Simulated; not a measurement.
# C₃H₉S₃Tm: one state, many levels

Aim: run the triplet of C₃H₉S₃Tm at one geometry on many levels, and compare frontier levels, spin and run time.

The runs use an electronic-structure code, Gaussian basis; as each input shows.

The runs, in order: PBE-D4/def2-TZVP, r2SCAN-D4/def2-TZVP, HSE06-D4/def2-TZVP, PBE-D4/def2-SVP, PBE0-D4/def2-SVP, MP2/def2-SVP, RPA/def2-SVP.

2 further runs of the same task are left out: 2 that didn't finish.

**1. The geometry**

The triplet was relaxed beforehand with PBE-D4/def2-SVP.

16 atoms, charge 0, spin multiplicity 3.

Atoms are counted from 1 here; the program's logs count them from 0.

Angles: S2–Tm1–C3 39.0°, S2–Tm1–S7 111.6°, S2–Tm1–C8 138.1°, S2–Tm1–S12 121.0°, S2–Tm1–C13 87.6°, C3–Tm1–S7 111.0°, C3–Tm1–C8 113.3°, C3–Tm1–S12 95.9°, C3–Tm1–C13 78.2°, S7–Tm1–C8 37.3°, S7–Tm1–S12 121.6°, S7–Tm1–C13 159.0°, C8–Tm1–S12 84.8°, C8–Tm1–C13 122.0°, S12–Tm1–C13 37.4°, Tm1–S2–C3 79.4°, Tm1–C3–S2 61.6°, Tm1–C3–H4 54.7° and more.

Tm takes a core potential in the def2 sets. No spin-orbit coupling is included.

PBE0-D4/def2-TZVP was run before; its log isn't repeated, and its numbers join the tables.

**2. PBE-D4/def2-TZVP**

start.molden holds the orbitals of an earlier run on this state, given as this run's starting guess.

Contents of in.yaml:

```yaml
crystal:
  periodic: [false, false, false]
  atoms:
    - {symbol: Tm, position_ang: [0.169849, 0.773137, 0.753199]}
    - {symbol: S, position_ang: [2.664313, 0.158541, 0.695381]}
    - {symbol: C, position_ang: [2.083853, -0.632175, -0.861119]}
    - {symbol: H, position_ang: [0.962015, -0.666962, -0.998020]}
    - {symbol: H, position_ang: [2.394969, -1.695177, -0.893390]}
    - {symbol: H, position_ang: [2.498719, -0.108680, -1.744384]}
    - {symbol: S, position_ang: [-0.240288, 3.120894, -0.153035]}
    - {symbol: C, position_ang: [-1.785304, 2.420356, -0.870491]}
    - {symbol: H, position_ang: [-1.897728, 1.312244, -0.724994]}
    - {symbol: H, position_ang: [-1.809007, 2.600545, -1.963036]}
    - {symbol: H, position_ang: [-2.678388, 2.887038, -0.410036]}
    - {symbol: S, position_ang: [-1.642080, -1.042539, 0.657563]}
    - {symbol: C, position_ang: [-0.390243, -2.102244, 1.493891]}
    - {symbol: H, position_ang: [0.603146, -1.597321, 1.651362]}
    - {symbol: H, position_ang: [-0.176706, -2.999911, 0.879794]}
    - {symbol: H, position_ang: [-0.757110, -2.427765, 2.487295]}
basis:
  gaussian: {orbitals: def2-TZVP, initial_orbitals: start.molden}
magnetization: {spin_polarized: true, initial_magnetization: 2}
hamiltonian: {xc: pbe, dispersion: d4}
scf: {omitted_lower_state_checks: [starts]}
output: {forces: true, orbitals: {seedname: orbitals}}
```

Launch:

```bash
$ dft run in.yaml --threads 4 --pin off --events-out ev --progress --plain --max-ram 9574MiB
```

Standard output, cut to the lines that bear on the results:

```text
Functional definition: PBE
  name "PBE"
  cite "Perdew, Burke & Ernzerhof, Phys. Rev. Lett. 77, 3865 (1996) doi:10.1103/PhysRevLett.77.3865"
  parent pbe
[...]
2440 factors; their error is unknown
[...]
mean field -65301.17456541 eV, -2399.7739025530 hartree, gradient 5.7e-8 eV, S^2 2.002082; 0 other end points of the search recorded, 0 dependent functions left out
[...]
reference -65301.17463552 eV, -2399.7739051293 hartree; 59, 57 occupied and 295, 297 virtual orbitals, 2440 factors
Total energy: -65301.63064358 eV, -2399.7906631166 hartree
Atom 0 at     0.169849     0.773137     0.753199 Å, force     0.013599    -0.048195     0.006090 eV/Å
Atom 1 at     2.664313     0.158541     0.695381 Å, force    -0.019824    -0.063398    -0.158198 eV/Å
Atom 2 at     2.083853    -0.632175    -0.861119 Å, force    -0.013301    -0.114248    -0.191984 eV/Å
Atom 3 at     0.962015    -0.666962    -0.998020 Å, force     0.256773     0.016712     0.023414 eV/Å
Atom 4 at     2.394969    -1.695177    -0.893390 Å, force    -0.082314     0.306968     0.044784 eV/Å
Atom 5 at     2.498719    -0.108680    -1.744384 Å, force    -0.117208    -0.121744     0.281395 eV/Å
Atom 6 at    -0.240288     3.120894    -0.153035 Å, force    -0.155441    -0.008545    -0.099218 eV/Å
Atom 7 at    -1.785304     2.420356    -0.870491 Å, force    -0.203494    -0.075596    -0.098885 eV/Å
Atom 8 at    -1.897728     1.312244    -0.724994 Å, force     0.035998     0.286642    -0.022227 eV/Å
Atom 9 at    -1.809007     2.600545    -1.963036 Å, force     0.042914    -0.038340     0.316344 eV/Å
Atom 10 at    -2.678388     2.887038    -0.410036 Å, force     0.282617    -0.121879    -0.105119 eV/Å
Atom 11 at    -1.642080    -1.042539     0.657563 Å, force     0.091544    -0.133412     0.083841 eV/Å
Atom 12 at    -0.390243    -2.102244     1.493891 Å, force     0.103775    -0.165132     0.089096 eV/Å
Atom 13 at     0.603146    -1.597321     1.651362 Å, force    -0.246348    -0.117737    -0.033044 eV/Å
Atom 14 at    -0.176706    -2.999911     0.879794 Å, force    -0.076509     0.275013     0.150493 eV/Å
Atom 15 at    -0.757110    -2.427765     2.487295 Å, force     0.087221     0.122891    -0.286783 eV/Å
Dipole moment:    -0.085818    -0.369568     0.133676 e Å
Checks for a lower state left out: starts
```

Run time: 99 s. Hardware: 4 threads of Arm Neoverse V1, shared host; peak memory 2.2 GiB.

Report: HOMO -5.37 eV, LUMO -5.04 eV (over both spins); ⟨S²⟩ 2.002 (pure: 2.00).

**3. r2SCAN-D4/def2-TZVP**

Edit in.yaml of step 2 so:

```diff
@@ -22,4 +22,4 @@
 magnetization: {spin_polarized: true, initial_magnetization: 2}
-hamiltonian: {xc: pbe, dispersion: d4}
+hamiltonian: {xc: r2scan, dispersion: d4}
 scf: {omitted_lower_state_checks: [starts]}
-output: {forces: true, orbitals: {seedname: orbitals}}
+output: {orbitals: {seedname: orbitals}}
```

The command is unchanged.

Standard output, cut to the lines that bear on the results:

```text
Functional definition: r2SCAN
  name "r2SCAN"
  cite "Furness, Kaplan, Ning, Perdew & Sun, J. Phys. Chem. Lett. 11, 8208 (2020) doi:10.1021/acs.jpclett.0c02405"
  cite "Furness, Kaplan, Ning, Perdew & Sun, J. Phys. Chem. Lett. 11, 9248 (2020) doi:10.1021/acs.jpclett.0c03077"
  parent r2scan
[...]
2440 factors; their error is unknown
[...]
mean field -65297.58346363 eV, -2399.6419319965 hartree, gradient 3.3e-6 eV, S^2 2.003019; 0 other end points of the search recorded, 0 dependent functions left out
reference -65297.58348991 eV, -2399.6419329625 hartree; 59, 57 occupied and 295, 297 virtual orbitals, 2440 factors
Total energy: -65297.70724155 eV, -2399.6464807513 hartree
Checks for a lower state left out: starts
```

Run time: 6.5 min. Hardware: 4 threads of Arm Neoverse V1, shared host; peak memory 2.4 GiB.

HOMO -5.69 eV, LUMO -4.99 eV (over both spins); ⟨S²⟩ 2.003 (pure: 2.00).

**4. HSE06-D4/def2-TZVP**

Edit in.yaml of step 3 so:

```diff
@@ -22,3 +22,3 @@
 magnetization: {spin_polarized: true, initial_magnetization: 2}
-hamiltonian: {xc: r2scan, dispersion: d4}
+hamiltonian: {xc: hse06, dispersion: d4}
 scf: {omitted_lower_state_checks: [starts]}
```

Launched as before.

Standard output, cut to the lines that bear on the results:

```text
Functional definition: HSE06
  name "HSE06"
  cite "Heyd, Scuseria & Ernzerhof, J. Chem. Phys. 118, 8207 (2003) doi:10.1063/1.1564060"
  cite "Krukau, Vydrov, Izmaylov & Scuseria, J. Chem. Phys. 125, 224106 (2006) doi:10.1063/1.2404663"
  cite "Heyd & Scuseria, J. Chem. Phys. 120, 7274 (2004) doi:10.1063/1.1668634"
  cite "Ernzerhof & Perdew, J. Chem. Phys. 109, 3313 (1998) doi:10.1063/1.476928"
  cite "Perdew, Burke & Ernzerhof, Phys. Rev. Lett. 77, 3865 (1996) doi:10.1103/PhysRevLett.77.3865"
  parent pbe
[...]
  # The whole range is PBE's own exchange, as in plane waves. The composition of these papers is wPBEh.
[...]
2555 factors; their error is unknown
137 factors; integrals over basis functions are off by at most 1.9e-6 eV
[...]
mean field -65295.16349348 eV, -2399.5529997341 hartree, gradient 2.9e-6 eV, S^2 2.002065; 0 other end points of the search recorded, 0 dependent functions left out
reference -65295.16356053 eV, -2399.5530021979 hartree; 59, 57 occupied and 295, 297 virtual orbitals, 2555 factors
Total energy: -65295.54292195 eV, -2399.5669434732 hartree
Checks for a lower state left out: starts
```

Run time: 7.4 min. Hardware: 4 threads of Arm Neoverse V1, shared host; peak memory 2.7 GiB.

HOMO -6.16 eV, LUMO -3.83 eV (over both spins); ⟨S²⟩ 2.002 (pure: 2.00).

**5. PBE-D4/def2-SVP**

Edit in.yaml of step 4 so:

```diff
@@ -20,5 +20,5 @@
 basis:
-  gaussian: {orbitals: def2-TZVP, initial_orbitals: start.molden}
+  gaussian: {orbitals: def2-SVP, initial_orbitals: start.molden}
 magnetization: {spin_polarized: true, initial_magnetization: 2}
-hamiltonian: {xc: hse06, dispersion: d4}
+hamiltonian: {xc: pbe, dispersion: d4}
 scf: {omitted_lower_state_checks: [starts]}
```

Same command.

Standard output:

```text
Functional definition: PBE
  name "PBE"
  cite "Perdew, Burke & Ernzerhof, Phys. Rev. Lett. 77, 3865 (1996) doi:10.1103/PhysRevLett.77.3865"
  parent pbe
  parameter kappa = 0.804
  parameter beta = 0.06672455060314922
  exchange = pbe_x(kappa = kappa, mu = beta*pi^2/3)
  correlation = pbe_c(beta = beta)
these checks for a lower state are left out or cut short: starts
2267 factors; their error is unknown
mean field evaluation 1: about -65283.9844 eV, gradient 2.6e1 eV
mean field evaluation 2: about -65284.8622 eV, gradient 1.1e1 eV
mean field evaluation 4: about -65285.0573 eV, gradient 3.3e0 eV
mean field evaluation 8: about -65284.9830 eV, gradient 2.2e-3 eV
mean field evaluation 16: about -65284.9830 eV, gradient 1.4e-5 eV
mean field -65284.98296053 eV, -2399.1788720486 hartree, gradient 6.1e-6 eV, S^2 2.001681; 0 other end points of the search recorded, 0 dependent functions left out
reference -65284.98305085 eV, -2399.1788753680 hartree; 59, 57 occupied and 163, 165 virtual orbitals, 2267 factors
Total energy: -65285.43905892 eV, -2399.1956333553 hartree
Checks for a lower state left out: starts
```

Run time: 43 s. Hardware: 4 threads of Arm Neoverse V1, shared host; peak memory 1.1 GiB.

Report: HOMO -5.26 eV, LUMO -4.93 eV (over both spins); ⟨S²⟩ 2.002 (pure: 2.00).

**6. PBE0-D4/def2-SVP**

Edit in.yaml of step 5 so:

```diff
@@ -22,3 +22,3 @@
 magnetization: {spin_polarized: true, initial_magnetization: 2}
-hamiltonian: {xc: pbe, dispersion: d4}
+hamiltonian: {xc: pbe0, dispersion: d4}
 scf: {omitted_lower_state_checks: [starts]}
```

Launched as before.

Standard output, cut to the lines that bear on the results:

```text
Functional definition: PBE0
  name "PBE0"
  cite "Adamo & Barone, J. Chem. Phys. 110, 6158 (1999) doi:10.1063/1.478522"
  cite "Perdew, Burke & Ernzerhof, Phys. Rev. Lett. 77, 3865 (1996) doi:10.1103/PhysRevLett.77.3865"
  parent pbe
[...]
1969 factors; integrals over basis functions are off by at most 1.3e-3 eV
[...]
mean field -65279.77542638 eV, -2398.9874986986 hartree, gradient 7.2e-6 eV, S^2 2.001838; 0 other end points of the search recorded, 0 dependent functions left out
reference -65279.77549418 eV, -2398.9875011901 hartree; 59, 57 occupied and 163, 165 virtual orbitals, 1969 factors
Total energy: -65280.17451680 eV, -2399.0021650008 hartree
Checks for a lower state left out: starts
```

Run time: 2.1 min. Hardware: 4 threads of Arm Neoverse V1, shared host; peak memory 1.7 GiB.

HOMO -6.49 eV, LUMO -3.49 eV (over both spins); ⟨S²⟩ 2.002 (pure: 2.00).

**7. MP2/def2-SVP**

Edit in.yaml of step 6 so:

```diff
@@ -22,3 +22,3 @@
 magnetization: {spin_polarized: true, initial_magnetization: 2}
-hamiltonian: {xc: pbe0, dispersion: d4}
+correlation: {method: mp2}
 scf: {omitted_lower_state_checks: [starts]}
```

Same command.

Standard output, cut to the lines that bear on the results:

```text
Functional definition: HF
  name "HF"
  cite "Fock, Z. Phys. 61, 126 (1930) doi:10.1007/BF01340294"
  parent pbe
[...]
1969 factors; integrals over basis functions are off by at most 1.3e-3 eV
[...]
mean field -65131.44047058 eV, -2393.5362896178 hartree, gradient 3.8e-6 eV, S^2 2.002498; 0 other end points of the search recorded, 0 dependent functions left out
22 core orbitals not correlated, not the lowest: weight in the atoms' cores, before any rotation towards them, 1.000 or more for the frozen orbitals, at most 0.000 for the correlated occupied ones
reference -65131.44047058 eV, -2393.5362896178 hartree; 37, 35 occupied and 163, 165 virtual orbitals, 1969 factors
second order -54.01268781 eV of doubles, -0.00000000 eV of singles
Total energy: -65185.45315839 eV, -2395.5212192836 hartree
Checks for a lower state left out: starts
```

Wall time 70 s (4 threads of Arm Neoverse V1, shared host); peak memory 1.5 GiB.

From the report: Hartree-Fock HOMO -9.14 eV, LUMO 0.26 eV (over both spins); ⟨S²⟩ 2.002 (pure: 2.00).

**8. RPA/def2-SVP**

Edit in.yaml of step 7 so:

```diff
@@ -22,4 +22,4 @@
 magnetization: {spin_polarized: true, initial_magnetization: 2}
-correlation: {method: mp2}
+hamiltonian: {xc: pbe}
+correlation: {method: rpa}
 scf: {omitted_lower_state_checks: [starts]}
-output: {orbitals: {seedname: orbitals}}
```

The command is unchanged.

Standard output, cut to the lines that bear on the results:

```text
Functional definition: PBE
  name "PBE"
  cite "Perdew, Burke & Ernzerhof, Phys. Rev. Lett. 77, 3865 (1996) doi:10.1103/PhysRevLett.77.3865"
  parent pbe
[...]
1969 factors; integrals over basis functions are off by at most 1.3e-3 eV
[...]
mean field -65284.98290027 eV, -2399.1788698342 hartree, gradient 2.6e-6 eV, S^2 2.001681; 0 other end points of the search recorded, 0 dependent functions left out
22 core orbitals not correlated: weight in the atoms' cores, before any rotation towards them, 1.000 or more for the frozen orbitals, at most 0.000 for the correlated occupied ones
reference -65123.21792252 eV, -2393.2341165502 hartree; 37, 35 occupied and 163, 165 virtual orbitals, 1969 factors
Total energy: -65204.21837524 eV, -2396.2108282836 hartree
Checks for a lower state left out: starts
```

It took 53 s on 4 threads of Arm Neoverse V1, shared host; peak memory 1 GiB.

From the report: ⟨S²⟩ 2.002 (pure: 2.00).

**9. Comparison**

```
              level  functions  HOMO (eV)  LUMO (eV)  gap (eV)   ⟨S²⟩     time
    PBE-D4/def2-SVP        222      -5.26      -4.93      0.33  2.002     43 s
   PBE-D4/def2-TZVP        354      -5.37      -5.04      0.33  2.002     99 s
r2SCAN-D4/def2-TZVP        354      -5.69      -4.99      0.70  2.003  6.5 min
   PBE0-D4/def2-SVP        222      -6.49      -3.49      3.00  2.002  2.1 min
  PBE0-D4/def2-TZVP        354      -6.56      -3.44      3.12  2.002  7.1 min
 HSE06-D4/def2-TZVP        354      -6.16      -3.83      2.33  2.002  7.4 min
```

The pieces so far (eV):

```
   basis           HF  MP2 correlation              total
def2-SVP  -65131.4405         -54.0127  -65185.4532 (MP2)
```

**10. Outcome**

```
                                                  quantity                                value
 gap in def2-TZVP, named functionals, smallest and largest  0.33 eV (PBE-D4), 3.12 eV (PBE0-D4)
                          correlation energy, MP2/def2-SVP                            -54.01 eV
⟨S²⟩ in def2-TZVP, named functionals, smallest and largest                         2.002, 2.003
           PBE0 total energy, smallest basis above largest       15.85 eV (def2-SVP, def2-TZVP)
```

What this shows: Over the named functionals in def2-TZVP the gap runs from 0.33 eV (PBE-D4) to 3.12 eV (PBE0-D4); exact exchange widens it.

The slowest run with a step of its own, HSE06-D4/def2-TZVP, took 7.4 min; the quickest functional in def2-TZVP took 99 s (shared host).
